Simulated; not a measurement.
# Cu on Pd (Palladium) (111)

This session takes Pd (Palladium) and sets out to cut and relax a (111) slab, then compare the adsorption sites of Cu.

Program: an electronic-structure code. Level of theory: DFT r2SCAN, scalar-relativistic, plane waves, PAW. These are calculated values, not measurements.

1 further run of the same task is left out (set aside as unsound or not needed).

### 1 Starting point

Symmetry: Fm-3m, No. 225, cubic system. Conventional cell: a = 3.907 Å, b = 3.907 Å, c = 3.907 Å, α = 90.00°, β = 90.00°, γ = 90.00°. Around Pd (site symmetry m-3m) lie 12 Pd at 2.76 Å.

As a file:

```
Pd
1.0
     0.00000    1.95373    1.95373
     1.95373    0.00000    1.95373
     1.95373    1.95373    0.00000
Pd
1
Direct
  0.00000 0.00000 0.00000
```

It is the result of an earlier relaxation at this level (volume 14.91 Å³/atom; gap on the mesh: none (metal)).

### 2 Cutting the slab

Miller indices refer to the conventional cell of the relaxed bulk, Fm-3m (No. 225): a = 3.907 Å, b = 3.907 Å, c = 3.907 Å, α = 90.00°, β = 90.00°, γ = 90.00°.

A (111) slab, 6.8 Å thick as cut, with 17 Å of vacuum; its outer planes are Pd (top) and Pd (bottom).

The slab as cut. Layers, bottom to top:

| plane | atoms per cell | height over the lowest (Å) |
| --- | --- | --- |
| 1 | Pd | 0.00 |
| 2 | Pd | 2.26 |
| 3 | Pd | 4.51 |
| 4 | Pd | 6.77 |

### 3 The clean surface, relaxed

input.yaml reads:

```yaml
crystal:
  lattice:
    - [2.7629892873, 0.0, 0.0]
    - [-1.3814946436, 2.3928189132, 0.0]
    - [0.0, 0.0, 23.7679139186]
  atoms:
    - { symbol: Pd, position: [0.6666666667, 0.3333333333, 0.3576249909] }
    - { symbol: Pd, position: [0.3333333333, 0.6666666667, 0.4525416636] }
    - { symbol: Pd, position: [0.0, 0.0, 0.5474583364] }
    - { symbol: Pd, position: [0.6666666667, 0.3333333333, 0.6423750091] }
basis:
  ecutwfc: 500
kpoints:
  mp_grid: { grid: [12, 12, 1] }
hamiltonian:
  xc: r2scan
scf:
  occupations: { method: gaussian, width: 0.1 }
output:
  forces: true
  eigenvalues: true
  write_density: true
  write_potential: true
  elf: true
  volumetric_format: npy
relax:
  adjacent_minimum: "off"
  f_tol: 0.03
  max_steps: 70
  constraints: [{ sites: [0, 1] }]
efield:
  axis: 3
  dipole_correction: true
```

Command:

```sh
$ dft run input.yaml --threads 2 --pin off --max-ram 5120MiB --backend cpu --events-out ev --progress --plain --runs-dir out
```

The program printed:

```text
Warning: RAYON_NUM_THREADS=2 ignored (pool sized by the plan → 2); use --threads N
Engine: dft, aarch64-unknown-linux-gnu
Pseudopotentials: kind: paw
Pseudopotential: Pd, paw, valence charge 18, recommended cutoff 500 eV (meta_gga), Pd.paw
Functional definition: r2SCAN
  parameter k0 = 0.174
  parameter k1 = 0.065
  parameter a1 = 4.9479
  exchange = r2scan_x(k0 = k0, k1 = k1, a1 = a1)
  correlation = r2scan_c
Crystal: 4 atoms, lattice volume = 157.138 Å³
Basis set: ecut = 500 eV, 3891 PW (Γ), exchange–correlation on 96×96×720 points (64 copies of the dense FFT grid, shifted against one another)
Bands: 44, of which v1, the nominal top of the filled ones, is band 36 counted from 1 (35 counted from 0)
Symmetry: 6 space group operations
k-points: 19 of 144 (time reversal used)
Non-local potential: Pd, projectors of the file, l = 0: 2, l = 1: 2, l = 2: 2, l = 3: 1
PAW form: soft (Blöchl's): semilocal exchange-correlation on the pseudo side does not see the compensation charge
PAW frozen core: Pd, regenerated for the run's functional (the file was generated under x = pbe(κ = 0.804, μ = 0.2195149727645171), c = pbe(β = 0.06672455060314922))
PAW one-centre angular grid: Pd, 590 points (default); XC on 160 Gauss nodes
Initial density: superposition of atomic densities (neutral atoms: chi_scale 0, normalization atom), corrected by the library's trained network
Initial wavefunctions: pseudopotential atomic-orbital guess
Functional: x = r2scan, c = r2scan; τ floored in thin density (d = 2e-4 eV/Å³)
SCF iter   1: F=—  HF=-27941.652087 eV  |F-HF|=—  |Δ(HF+E_count)|=         —  Δρ=1.64e-2  dr2=1.06e0  dr2_τ=4.96e-2  ethr=1.77e-3  p=0.000 e·Å  D=7.21e-14 V/Å  ΔV_dip=-0.00 eV  dr2_dipole=8.79e-7  V_vac-E_F(+/−)=5.29/5.29 eV  ⟨swp⟩=8.8  Hψ=3844  notcnv=0  defer=4
efield: sawtooth ramp at fractional position 0.9500 (placed from the atoms, in the widest stretch of the axis that holds none; the zero of the levels goes with the place), width 0.1000; the density the first Hamiltonian is built on has a dipole p = 0.000 e·Å; the dipole correction subtracts the counter field D = 7.21e-14 V/Å, which shifts the + side's vacuum level by -0.00 eV against the − side's; the planar-averaged density in the ramp window peaks in size at 3.9e-5 e/Å³
preconditioner: auto → LDOS  [metal: Δε(μ)=0.006 eV  Ē_g=7.719 eV  σ=0.100 eV  W_gap=0.04  n_scr=18 (ndim 8)  ℏωp=18.7 eV  f_vac=0.575  D(μ)=10.40/eV (n_scr^D=128)  β→1.0]
SCF iter   2: F=—  HF=-27941.716007 eV  |F-HF|=—  |Δ(HF+E_count)|=   6.39e-2  Δρ=1.29e-2  dr2=3.25e-1  dr2_τ=1.44e-2  ethr=1.48e-3  p=-0.000 e·Å  D=-2.25e-5 V/Å  ΔV_dip=0.00 eV  dr2_dipole=2.68e-8  V_vac-E_F(+/−)=5.21/5.21 eV  ⟨swp⟩=2.5  Hψ=1452  notcnv=0  defer=47
SCF iter   3: F=—  HF=-27941.687069 eV  |F-HF|=—  |Δ(HF+E_count)|=   2.89e-2  Δρ=4.92e-3  dr2=1.58e-1  dr2_τ=4.03e-3  ethr=4.51e-4  p=0.000 e·Å  D=4.55e-6 V/Å  ΔV_dip=-0.00 eV  dr2_dipole=7.94e-8  V_vac-E_F(+/−)=5.25/5.25 eV  ⟨swp⟩=2.0  Hψ=1270  notcnv=0  defer=47
SCF iter   4: F=—  HF=-27941.678104 eV  |F-HF|=—  |Δ(HF+E_count)|=   8.96e-3  Δρ=2.19e-3  dr2=2.34e-2  dr2_τ=1.84e-4  ethr=2.19e-4  p=-0.000 e·Å  D=-4.17e-6 V/Å  ΔV_dip=0.00 eV  dr2_dipole=4.03e-9  V_vac-E_F(+/−)=5.26/5.26 eV  ⟨swp⟩=1.8  Hψ=953  notcnv=0  defer=47
SCF iter   5: F=—  HF=-27941.677625 eV  |F-HF|=—  |Δ(HF+E_count)|=   4.80e-4  Δρ=4.84e-4  dr2=1.97e-3  dr2_τ=8.29e-5  ethr=3.24e-5  p=0.000 e·Å  D=1.67e-6 V/Å  ΔV_dip=-0.00 eV  dr2_dipole=7.48e-10  V_vac-E_F(+/−)=5.25/5.25 eV  ⟨swp⟩=2.0  Hψ=1093  notcnv=0  defer=47
SCF iter   6: F=—  HF=-27941.677590 eV  |F-HF|=—  |Δ(HF+E_count)|=   3.51e-5  Δρ=1.56e-4  dr2=1.89e-5  dr2_τ=3.12e-6  ethr=3.12e-8  p=0.000 e·Å  D=6.05e-7 V/Å  ΔV_dip=-0.00 eV  dr2_dipole=1.27e-11  V_vac-E_F(+/−)=5.25/5.25 eV  ⟨swp⟩=21.8  Hψ=9789  notcnv=0
SCF iter   7: F=-27941.677619 eV  HF=-27941.677617 eV  |F-HF|=1.63e-6  |Δ(HF+E_count)|=   2.74e-5  Δρ=6.17e-5  dr2=6.12e-6  dr2_τ=6.03e-7  ethr=2.62e-8  p=0.000 e·Å  D=1.68e-7 V/Å  ΔV_dip=-0.00 eV  dr2_dipole=1.11e-12  V_vac-E_F(+/−)=5.26/5.26 eV  ⟨swp⟩=17.1  Hψ=8500  notcnv=0
SCF 1 converged in 7 iterations: F = -27941.677619 eV  dr2 = 6.12e-6
  Residual-converged pass: ⟨swp⟩=1.0  Hψ=912  notcnv=0  max |occ|·‖R‖ = 7.0e-9 eV (tolerance 1.0e-8 eV)  dr2=6.12e-6  dr2_τ=6.03e-7  dr2_onsite=2.42e-7  max |Δocc| = 1.3e-10
relax step   1: F+E_penalty+E_count = -27941.67761894 eV  Δ(F+E_penalty+E_count) = +0.000e0 eV  max|allowed force component| = 1.128e-1 eV/Å  Δτ_max = 0.0000 Å  (7 SCF iters, dr2 threshold 2.25e-5 eV, accepted)
[... 15 lines left out ...]
relax step   2: F+E_penalty+E_count = -27941.67823163 eV  Δ(F+E_penalty+E_count) = -6.127e-4 eV  max|allowed force component| = 5.415e-2 eV/Å  Δτ_max = 0.0229 Å  (9 SCF iters, accepted)
[... 11 lines left out ...]
relax step   3: F+E_penalty+E_count = -27941.67838257 eV  Δ(F+E_penalty+E_count) = -1.509e-4 eV  max|allowed force component| = 9.072e-4 eV/Å  Δτ_max = 0.0062 Å  (8 SCF iters, accepted)
iter 1 solved again at ethr=1.85e-11 eV; its pass at ethr=3.10e-3 eV (dr2=1.33e-8 eV) is discarded
SCF iter   1: F=—  HF=-27941.678383 eV  |F-HF|=—  |Δ(HF+E_count)|=         —  Δρ=2.37e-6  dr2=1.37e-8  dr2_τ=4.61e-10  ethr=1.85e-11  p=-0.000 e·Å  D=-7.02e-5 V/Å  ΔV_dip=0.00 eV  dr2_dipole=2.00e-10  V_vac-E_F(+/−)=5.26/5.25 eV  ⟨swp⟩=1.0  Hψ=2844  notcnv=0
efield: sawtooth ramp at fractional position 0.9500 (kept from the solve that this one continues, or follows in the run), width 0.1000; the density the first Hamiltonian is built on has a dipole p = -0.000 e·Å; the dipole correction subtracts the counter field D = -7.02e-5 V/Å, which shifts the + side's vacuum level by +0.00 eV against the − side's; the planar-averaged density in the ramp window peaks in size at 9.3e-7 e/Å³
preconditioner: auto → LDOS  [metal: Δε(μ)=0.011 eV  Ē_g=7.684 eV  σ=0.100 eV  W_gap=0.06  n_scr=18 (ndim 8)  ℏωp=18.7 eV  f_vac=0.577  D(μ)=10.48/eV (n_scr^D=128)  β→1.0]
iter 2 met the thresholds in force, and the SCF goes on: an eigenvalue changes by 11.35 meV, over its tolerance of 10.00 meV (output.eigenvalues, Limitations)
SCF iter   2: F=-27941.678383 eV  HF=-27941.678383 eV  |F-HF|=1.20e-8  |Δ(HF+E_count)|=   6.29e-9  Δρ=1.64e-6  dr2=1.79e-8  dr2_τ=5.48e-10  ethr=1.85e-11  p=-0.000 e·Å  D=-7.20e-5 V/Å  ΔV_dip=0.00 eV  dr2_dipole=1.59e-10  V_vac-E_F(+/−)=5.26/5.25 eV  ⟨swp⟩=11.2  Hψ=5970  notcnv=0
iter 3 met the thresholds in force, and the SCF goes on: an eigenvalue changes by 10.14 meV, over its tolerance of 10.00 meV (output.eigenvalues, Limitations)
SCF iter   3: F=-27941.678383 eV  HF=-27941.678383 eV  |F-HF|=4.37e-10  |Δ(HF+E_count)|=   1.22e-9  Δρ=8.68e-7  dr2=3.83e-9  dr2_τ=2.15e-11  ethr=1.85e-11  p=-0.000 e·Å  D=-7.17e-5 V/Å  ΔV_dip=0.00 eV  dr2_dipole=5.97e-11  V_vac-E_F(+/−)=5.26/5.25 eV  ⟨swp⟩=8.6  Hψ=5677  notcnv=0
Mixer restart at iter 3: flushing history
SCF iter   4: F=-27941.678368 eV  HF=-27941.678383 eV  |F-HF|=1.49e-5  |Δ(HF+E_count)|=   1.72e-7  Δρ=3.00e-5  dr2=1.20e-5  dr2_τ=1.00e-7  ethr=5.32e-12  p=-0.000 e·Å  D=-6.00e-5 V/Å  ΔV_dip=0.00 eV  dr2_dipole=3.17e-6  V_vac-E_F(+/−)=5.26/5.25 eV  ⟨swp⟩=3.1  Hψ=1742  notcnv=0  κ⁻¹=1.0e0(r=1)
SCF iter   5: F=-27941.678372 eV  HF=-27941.678383 eV  |F-HF|=1.10e-5  |Δ(HF+E_count)|=   7.47e-8  Δρ=2.18e-5  dr2=8.15e-6  dr2_τ=5.37e-8  ethr=5.32e-12  p=-0.000 e·Å  D=-9.12e-5 V/Å  ΔV_dip=0.00 eV  dr2_dipole=2.98e-6  V_vac-E_F(+/−)=5.26/5.25 eV  ⟨swp⟩=3.3  Hψ=1613  notcnv=0  κ⁻¹=3.2e-2(r=2)
SCF iter   6: F=-27941.678383 eV  HF=-27941.678383 eV  |F-HF|=1.78e-8  |Δ(HF+E_count)|=   9.34e-8  Δρ=2.09e-6  dr2=1.87e-8  dr2_τ=4.86e-10  ethr=5.32e-12  p=-0.000 e·Å  D=-7.44e-5 V/Å  ΔV_dip=0.00 eV  dr2_dipole=1.44e-10  V_vac-E_F(+/−)=5.26/5.25 eV  ⟨swp⟩=9.5  Hψ=5945  notcnv=0
SCF 4 converged in 6 iterations: F = -27941.678383 eV  dr2 = 1.87e-8
WARN: The output density's exchange-correlation potential varies sharply where the density is thin. Do not read a vacuum level from v_tot or v_xc, or from such a field of the output density. On a cell that repeats whose density bears no net charge and no dipole along the vacuum's axis use v_es (v_loc + v_h of the components); under efield.dipole_correction with no amplitude use v_es + v_field, which holds any external_charges[].barrier, or the levels of the report's work_function block, which leave it out; under a non-zero efield.amplitude the vacuum is tilted and has no level; on a cell that repeats and bears such a dipole with no correction it is tilted too, and efield.dipole_correction with no amplitude gives each side of its ramp a level where efield: is served; in a cell that repeats whose density bears a net charge (total_charge, or a fill off its count) it is curved and has none; of a slab under crystal.periodic whose density bears no net charge use v_es, which has a level on each side, short of where the two are joined; of another it falls or rises all the way out and has none; of a slab beside external_charges read slab_vacuum_level instead, which it has where they leave it neutral. The grid or the basis barely resolves most such structure, and the values can differ between equally converged runs; as a rule a tighter scf.convergence.dr2_threshold does not remove it. Where the density itself ripples (under the LDA too) a higher basis.ecutwfc lessens it. The files hold the spikes' plane waves up to the density's cutoff. Files: v_tot_of_output_density and the like, and their columns of v_z.tsv (output.write_potential); v_xc_of_output_density and the like, and their columns of v_comp_z.tsv (output.write_potential_components). Measured: with its Gaussian average of σ = 0.25 Å subtracted twice, the exchange-correlation potential is over 0.1 eV at 9031 of the grid points where the equally averaged density (valence and model cores) is under 1e-3 e/Å³, and 1.17 eV at the most among them, at an averaged density of 5.8e-8 e/Å³. The input density's (outcome.potential() and, of a run that writes arrays, v_tot and v_xc) is over 0.1 eV, so measured, at 8953 points of its own thin density, 1.15 eV at the most. See output.write_potential in the manual, Limitations
SCF converged after 6 iterations
an eigenvalue changed by more than its tolerance at an iteration that met the thresholds in force, so the SCF went on 2 times, its first undamped step at iteration 3: the last check found none over its tolerance
Free energy (F): -27941.678383 eV
Harris-Foulkes:  -27941.678383 eV  (|F-HF|=1.78e-8)
Internal energy: -27941.625990 eV  (E = F + TS)
E sigma→0 (E₀):  -27941.652186 eV
Entropy (-TS):   -0.052393 eV (-13.098 meV/atom)
Fermi energy:    4.059830 eV
Dipole field:    D = -0.000056 V/Å  (p = -0.000049 e·Å, saw-weighted, corrected)
Work function:   Φ+ = 5.2555 eV   Φ− = 5.2542 eV
Levels:          The Fermi level and band energies are counted from a zero that moves with the ramp; work functions are not
--- Per-component energies (eV) ---
  E_band       = -1717.240244
  E_kinetic    = 2059.611672
  E_local      = -118562.644269  (includes V_loc(G=0)·N_el)
  E_nonlocal   = 872.047116
  E_hartree    = 58082.081901
  E_xc         = -638.619544
  E_vxc        = -926.535570  (∫ρ·V_xc dr)
  E_paw        = -15089.218010  (= ΣΔE_a)
  E_vpaw       = -1392.367661  (= ΣTr[D̂ρ^β])
  E_aug_tail   = 0.000437  (compensation charges beyond the density's cutoff)
  E_vtau       = 68.493291  (kinetic-family band-sum trace: ∫τ·v_τ [+ j·A + Jᵃ·Aᵃ] dr)
  E_efield     = 0.000000  (sawtooth field / dipole correction)
  E_vefield    = -0.000028  (∫n·V_field dr)
  E_ewald      = 45336.923052
  E_core_change = -1.808346  (= ΣΔE_core)
  E_smearing   = -0.052393  (= −TS)
  E_closure    = 0.000000  (closes the sum)
  Σ components = -27941.678383   (vs F -27941.678383, Δ=0.00e0)
--- Forces (eV/Å), atoms counted from 1 ---
  atom   1  Pd    -0.00000000    -0.00000000    -0.03112691
  atom   2  Pd    -0.00000000    -0.00000000     0.03041289
  atom   3  Pd     0.00000000     0.00000000     0.00098080
  atom   4  Pd    -0.00000000     0.00000000    -0.00025214
  max |Σ_I F_I| component: 1.46e-5 eV/Å
--- Band table (eV; the first three rows and the last of 19) ---
  k-point 0: bands = ["-82.3342", "-82.3044", "-81.9359", "-81.9314", "-47.3497", "-47.1393", "-47.0593", "-47.0593", "-47.0271", "-47.0271", "-46.7523", "-46.7523", "-46.7486", "-46.7486", "-46.6592", "-46.6498", "-2.4724", "-1.3965", "-1.0010", "-0.7898", "1.2293", "1.2620", "1.2620", "1.3679", "1.3679", "1.3995", "1.6494", "1.6494", "1.7380", "1.7380", "2.5210", "2.8092", "2.8092", "3.0782", "3.0782", "3.6201", "3.6201", "3.9814", "3.9814", "4.7054", "5.7815", "9.3176", "9.5258", "10.4236"]
[... 3 lines left out ...]
--- Relaxed structure (3 steps of the walk, 3 accepted, 0 SCFs on fresh bases) ---
  F+E_penalty+E_count = -27941.67838257 eV   max|allowed force component| = 9.072e-4 eV/Å
  atoms:
    - { symbol: Pd, position: [0.6666666666666667, 0.33333333333333337, 0.3576249909] }
    - { symbol: Pd, position: [0.33333333333333337, 0.6666666666666669, 0.45254166360000003] }
    - { symbol: Pd, position: [-2.351891002814502e-17, -1.8503717076008884e-17, 0.5467523726236828] }
    - { symbol: Pd, position: [0.6666666666666667, 0.33333333333333337, 0.641934408613071] }
```

Run time: 2.1 min. Hardware: 2 threads of Arm Neoverse N1, shared host; peak memory 0.86 GiB.

The steps of the relaxation:

| step | energy from step 1 (eV/cell) | largest force component (eV/Å) |
| --- | --- | --- |
| 1 | 0.0000 | 0.1128 |
| 2 | -0.0006 | 0.0541 |
| 3 | -0.0008 | 0.0009 |

Step 1 is the start.

A dipole layer in the vacuum cancels the field that periodic copies would set up if the slab's two faces differ.

Atoms 1, 2, counted from 1, stay fixed.

This gives work function 5.26 eV.

Plane-averaged electrostatic potential energy of an electron across the slab, counted from the Fermi level:

(z (Å), V (eV)): (2.64, 5.25), (2.90, 5.25), (3.43, 5.25), (3.70, 5.25), (4.23, 5.25), (4.49, 5.25), (5.02, 5.25), (5.28, 5.25), (5.55, 5.24), (6.07, 5.19), (6.34, 5.12), (6.87, 4.66), (7.13, 4.01), (7.66, -0.80), (7.92, -7.30), (8.19, -13.99), (8.71, -15.97), (8.98, -9.88), (9.51, 0.84), (9.77, 0.57), (10.30, -10.75), (10.56, -16.52), (10.83, -17.91), (11.36, -7.06), (11.62, -1.10), (12.15, -1.38), (12.41, -7.49), (12.94, -18.00), (13.20, -16.24), (13.47, -10.32), (14.00, 0.72), (14.26, 0.81), (14.79, -10.15), (15.05, -16.15), (15.58, -13.75), (15.85, -7.02), (16.11, -0.59), (16.64, 4.05), (16.90, 4.68), (17.43, 5.12), (17.69, 5.19), (18.22, 5.24), (18.49, 5.25), (18.75, 5.25), (19.28, 5.25), (19.54, 5.26), (20.07, 5.26), (20.33, 5.26), (20.86, 5.26), (21.13, 5.26)

Density in a lattice plane of the grid's cell (edges 2.76 and 23.77 Å, at 0.333 of the third edge), which holds Pd.

Ten even steps from ' ' (0.00 e/Å³) to '@' (12.76 e/Å³):
```
            
            
            
            
            
            
      **@@**
            
  ..        
            
  ..        
            
      **@@**
            
            
            
            
            
            
            
```
Columns run along the first of these edges and rows up along the second, over one cell in 6 and 20 even steps from the bottom left corner. Atoms in the plane (fractional): Pd at (0.67, 0.36), Pd at (0.67, 0.64).

ELF in the same plane.

Ten even steps from '0' (0.00) to '9' (0.53):
```
000000
000000
000000
000000
000000
222222
636969
333454
686333
333222
686333
333454
636969
222222
000000
000000
000000
000000
000000
000000
```
Columns run along the first of these edges and rows up along the second, over one cell in 6 and 20 even steps from the bottom left corner. Atoms in the plane (fractional): Pd at (0.67, 0.36), Pd at (0.67, 0.64).

Both are smooth fields of the valence electrons: close to the nuclei they are not physical.

[end of part 1 of 4]
